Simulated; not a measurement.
# HfN: stress in a strained cell, part 2 of 2

Aim: deform HfN (zz strain of -3 %) and compute stress, forces and field gradients with LAPW, PAW and all-electron datasets made for the crystal.

DFT PBE; a database cell (COD). «Crystal datasets» are all-electron PAW datasets made for this crystal. Earlier steps stand in the parts before.

### Step 5. Datasets made for this crystal

input.yaml

```yaml
crystal:
  lattice:
    - [0.0, 2.259, 2.19123]
    - [2.259, 0.0, 2.19123]
    - [2.259, 2.259, 0.0]
  atoms:
    - { symbol: Hf, position: [0.0, 0.0, 0.0] }
    - { symbol: "N", position: [0.5, 0.5, 0.5] }
kpoints:
  mp_grid: { grid: [10, 10, 10] }
scf:
  occupations: { method: fermi_dirac, width: 0.03 }
hamiltonian:
  xc: pbe
  pseudopotentials: { kind: all_electron, datasets: crystal }
output:
  forces: true
  stress: true
  eigenvalues: true
  efg: { contact_densities: true }
```

Command:

```sh
> dft run input.yaml --threads 1 --pin off --max-ram 3072MiB --backend cpu --events-out ev --progress --plain --runs-dir out
```

Log:

```text
hamiltonian.pseudopotentials.datasets: crystal makes datasets for this crystal and solves the spheres of its atoms anew in each pass: cutoff 440.0 eV, the density's 1760.0 eV; for an error of 0.50 meV an atom under PBE, 1.0 meV for the cell; an energy difference from a run of another recipe may be off by several times the error for the cell, under r2SCAN by more, where some 0.1 meV an atom stays at smaller errors; N in spheres of 0.900 Å, 5 of its electrons in bands; Hf in spheres of 1.286 Å, 26 of its electrons in bands
band count auto-derived: 22 (N_el = 31.0; filled up to band 16; 20 by the electrons, moments and atoms)
Hf: output.efg is read without spin–orbit coupling, which moves field gradients at and beside such atoms by some per cent and up to a factor of two; PAW files take it under magnetization.noncollinear and magnetization.spin_orbit
Engine: dft
Pseudopotentials: kind: all_electron
Pseudopotential: Hf, paw, valence charge 26, recommended cutoff 440 eV (normal), Koelling and Harmon's equation, gaussian nucleus
Pseudopotential: N, paw, valence charge 5, recommended cutoff 440 eV (normal), Koelling and Harmon's equation, gaussian nucleus
Functional definition: PBE
  parameter kappa = 0.804
  parameter beta = 0.06672455060314922
  exchange = pbe_x(kappa = kappa, mu = beta*pi^2/3)
  correlation = pbe_c(beta = beta)
Crystal: 2 atoms, lattice volume = 22.364 Å³
Basis set: ecut = 440 eV, 499 PW (Γ), exchange–correlation on 48×48×48 points (8 copies of the dense FFT grid, shifted against one another)
Bands: 22, of which v1, the nominal top of the filled ones, is band 16 counted from 1 (15 counted from 0)
Symmetry: 16 space group operations
Space group: I4/mmm (ITA 139), of the structure as read, at distance tolerance 2.8e-5 Å
k-points: 102 of 1000
Non-local potential: Hf, projectors of the file, l = 0: 2, l = 1: 2, l = 2: 1, l = 3: 2
Non-local potential: N, projectors of the file, l = 0: 1, l = 1: 1
PAW form: soft (Blöchl's): semilocal exchange-correlation on the pseudo side does not see the compensation charge
PAW one-centre angular grid: Hf, 590 points (default); XC on its mesh's 1801 points in the sphere
PAW one-centre angular grid: N, 110 points (default); XC on its mesh's 1921 points in the sphere
Initial density: superposition of atomic densities (neutral atoms: chi_scale 0, normalization atom)
Initial wavefunctions: pseudopotential atomic-orbital guess
Functional: x = pbe(κ = 0.804, μ = 0.2195149727645171), c = pbe(β = 0.06672455060314922)
iter 1 solved again at ethr=2.46e-2 eV; its pass at ethr=1.00e-1 eV (dr2=7.61e0 eV) is discarded
SCF iter   1: F=—  HF=-411745.494057 eV  |F-HF|=—  |Δ(HF+E_count)|=         —  Δρ=1.68e-1  dr2=7.56e0  ethr=2.46e-2  ⟨swp⟩=2.0  Hψ=11370  notcnv=0
preconditioner: auto → Kerker (q_TF=auto, 2.881 Å⁻¹)  [metal: Δε(μ)=0.025 eV  Ē_g=20.649 eV  σ=0.030 eV  W_gap=0.20  n_scr=14 (ndim 8)  ℏωp=42.3 eV  f_vac=0.000  D(μ)=0.49/eV (n_scr^D=0)]
SCF iter   2: F=—  HF=-411743.853081 eV  |F-HF|=—  |Δ(HF+E_count)|=    1.64e0  Δρ=5.39e-2  dr2=9.02e-1  ethr=2.44e-2  ⟨swp⟩=2.5  Hψ=4573  notcnv=0
SCF iter   3: F=—  HF=-411743.620423 eV  |F-HF|=—  |Δ(HF+E_count)|=   2.33e-1  Δρ=2.73e-2  dr2=9.58e-2  ethr=2.91e-3  ⟨swp⟩=3.0  Hψ=5066  notcnv=0
SCF iter   4: F=—  HF=-411743.626091 eV  |F-HF|=—  |Δ(HF+E_count)|=   5.67e-3  Δρ=1.16e-2  dr2=1.31e-2  ethr=3.09e-4  ⟨swp⟩=3.0  Hψ=6826  notcnv=0  defer=1
SCF iter   5: F=—  HF=-411743.619616 eV  |F-HF|=—  |Δ(HF+E_count)|=   6.48e-3  Δρ=3.40e-3  dr2=1.74e-3  ethr=4.24e-5  ⟨swp⟩=3.0  Hψ=5212  notcnv=0
iter 6 solved again at ethr=4.70e-7 eV; its pass at ethr=5.61e-6 eV (dr2=1.46e-4 eV) is discarded
SCF iter   6: F=—  HF=-411743.620538 eV  |F-HF|=—  |Δ(HF+E_count)|=   9.22e-4  Δρ=1.01e-3  dr2=1.45e-4  ethr=4.70e-7  ⟨swp⟩=2.0  Hψ=10586  notcnv=0
SCF iter   7: F=—  HF=-411743.620541 eV  |F-HF|=—  |Δ(HF+E_count)|=   3.31e-6  Δρ=3.26e-4  dr2=1.74e-5  ethr=4.69e-7  ⟨swp⟩=2.0  Hψ=3851  notcnv=0
SCF iter   8: F=—  HF=-411743.620497 eV  |F-HF|=—  |Δ(HF+E_count)|=   4.38e-5  Δρ=8.55e-5  dr2=1.58e-6  ethr=5.63e-8  ⟨swp⟩=2.6  Hψ=3915  notcnv=0
SCF iter   9: F=—  HF=-411743.620497 eV  |F-HF|=—  |Δ(HF+E_count)|=   1.13e-7  Δρ=1.87e-5  dr2=7.09e-8  ethr=5.11e-9  ⟨swp⟩=2.3  Hψ=3879  notcnv=0
SCF iter  10: F=-411743.620497 eV  HF=-411743.620497 eV  |F-HF|=5.24e-9  |Δ(HF+E_count)|=   9.55e-9  Δρ=5.57e-6  dr2=8.24e-9  ethr=2.29e-10  ⟨swp⟩=2.8  Hψ=3974  notcnv=0
SCF 1 converged in 10 iterations: F = -411743.620498 eV  dr2 = 8.24e-9
  Residual-converged pass: ⟨swp⟩=3.0  Hψ=4238  notcnv=0  max |occ|·‖R‖ = 5.3e-6 eV (tolerance 5.3e-6 eV)  dr2=8.29e-9  dr2_onsite=2.48e-9  max |Δocc| = 3.1e-10
SCF converged after 10 iterations
Free energy (F): -411743.620498 eV
Harris-Foulkes:  -411743.620498 eV  (|F-HF|=5.24e-9)
Internal energy: -411743.618684 eV  (E = F + TS)
E sigma→0 (E₀):  -411743.619591 eV
Entropy (-TS):   -0.001814 eV (-0.907 meV/atom)
Past the cutoff: the bands carry plane waves up to 1.75 times it, of which those up to 1.5 times it add -0.000336 eV an atom, each by itself; the spheres take 0.000180 eV an atom off the energy for waves past 1.75 times it
By the cutoff:   a pressure is off by up to 0.007 GPa (1.2 times the spheres' own share and the shells' term, over an atom's volume, and 0.004 GPa: a bound that held against runs at twice the plane waves)
Past the cutoffs: a stress includes 0.0027 GPa for waves and charges beyond them, in addition to the slope of what the spheres take
In the spheres:  the bands' charges fall short by 5.9e-7 e at most (sound up to 1e-3)
Fermi energy:    25.072269 eV
--- Per-component energies (eV) ---
  The terms above E_closure are by the made datasets' own strengths, without shells solved beside the bands.
--- Forces (eV/Å), atoms counted from 1 ---
  atom   1  Hf    -0.00000000     0.00000000     0.00000000
  atom   2  N      0.00000000     0.00000000     0.00000000
  max |Σ_I F_I| component: 5.52e-30 eV/Å
--- Stress (GPa, compression-positive) ---
        9.710795       0.000000       0.000000
        0.000000       9.710795       0.000000
        0.000000       0.000000      26.869107
  P = ⅓ Tr σ = 15.4302 GPa (154.302 kbar)
--- PAW observables at the nuclei: V_zz in 10²¹ V/m², potentials from the cell's mean, atoms counted from 1 ---
  atom   1  Hf V_zz =   -14.520526   η = 0.0000   by run symmetry: allowed
            electrostatic potential = -14187.706736 V   contact ρ = 7525139.592853 e/Å³
  atom   2  N  V_zz =    -1.093960   η = 0.0000   by run symmetry: allowed
            electrostatic potential = -529.092686 V   contact ρ = 1414.428064 e/Å³
--- Band table (eV; the first three rows and the last of 102) ---
  k-point 0: bands = ["-37.6315", "-6.0309", "-6.0309", "-6.0032", "7.2998", "12.4276", "12.4276", "12.4426", "12.4715", "12.5808", "12.5808", "12.5846", "21.9860", "21.9860", "22.1692", "24.5123", "24.5123", "24.8576", "26.5633", "26.7944"]
  k-point 1: bands = ["-37.6248", "-6.1360", "-6.0423", "-6.0187", "7.5384", "12.4317", "12.4369", "12.4500", "12.4770", "12.5736", "12.5746", "12.5828", "21.0826", "21.3966", "21.5370", "24.8281", "24.8825", "25.1225", "27.3180", "27.5521"]
  k-point 2: bands = ["-37.6071", "-6.4202", "-6.0722", "-6.0376", "8.1722", "12.4473", "12.4625", "12.4738", "12.4928", "12.5542", "12.5564", "12.5835", "19.3853", "20.3421", "20.4453", "25.3100", "25.7783", "25.8739", "28.8861", "29.2502"]
  k-point 101: bands = ["-37.5312", "-6.8960", "-6.4067", "-6.4067", "8.3874", "12.4758", "12.4758", "12.5004", "12.5377", "12.5487", "12.5487", "12.5611", "19.8095", "20.9810", "21.2502", "21.2502", "29.2681", "30.7538", "30.7538", "30.9223"]
```

It took 11 s on 1 thread of Intel Xeon 6975P-C (Granite Rapids), shared host; peak memory 0.67 GiB.

This run gives: pressure 15.43 GPa; no gap; Vzz Hf1 -14.52 (η = 0.00), N2 -1.09 (η = 0.00) (10²¹ V/m²).

### Step 6. Side by side

Stress (GPa, compression positive):

```csv
method,xx,yy,zz,yz,xz,xy
LAPW,9.71,9.71,26.87,0.00,0.00,0.00
PAW,9.63,9.63,26.81,0.00,0.00,0.00
crystal datasets,9.71,9.71,26.87,0.00,0.00,0.00
```

| method | pressure (GPa) | Vzz Hf1 (10²¹ V/m²) | Vzz N2 (10²¹ V/m²) | SCF cycles, all passes |
| --- | --- | --- | --- | --- |
| LAPW | 15.43 | – | – | 7 |
| PAW | 15.36 | -14.68 | -1.09 | 6 |
| crystal datasets | 15.43 | -14.52 | -1.09 | 10 |

### Step 7. Outcome

This closing draws on all 2 parts.

| quantity | value |
| --- | --- |
| pressure | LAPW 15.43, PAW 15.36, crystal datasets 15.43 GPa |
| largest shear or deviatoric stress (LAPW) | 11.44 GPa |

**Reading.** The largest part of the stress beyond the pressure is 11.44 GPa in size, in the zz component; the atoms are carried along and not relaxed. No run of the undeformed cell stands beside it, so the pressure holds what the given cell had before the change. PAW: stress within 0.08 GPa of LAPW. Crystal datasets: stress within 0.01 GPa of LAPW. Spin-orbit coupling is left out, though the cell holds Hf; in elements this heavy it can shift bands and gaps by tenths of an eV. 
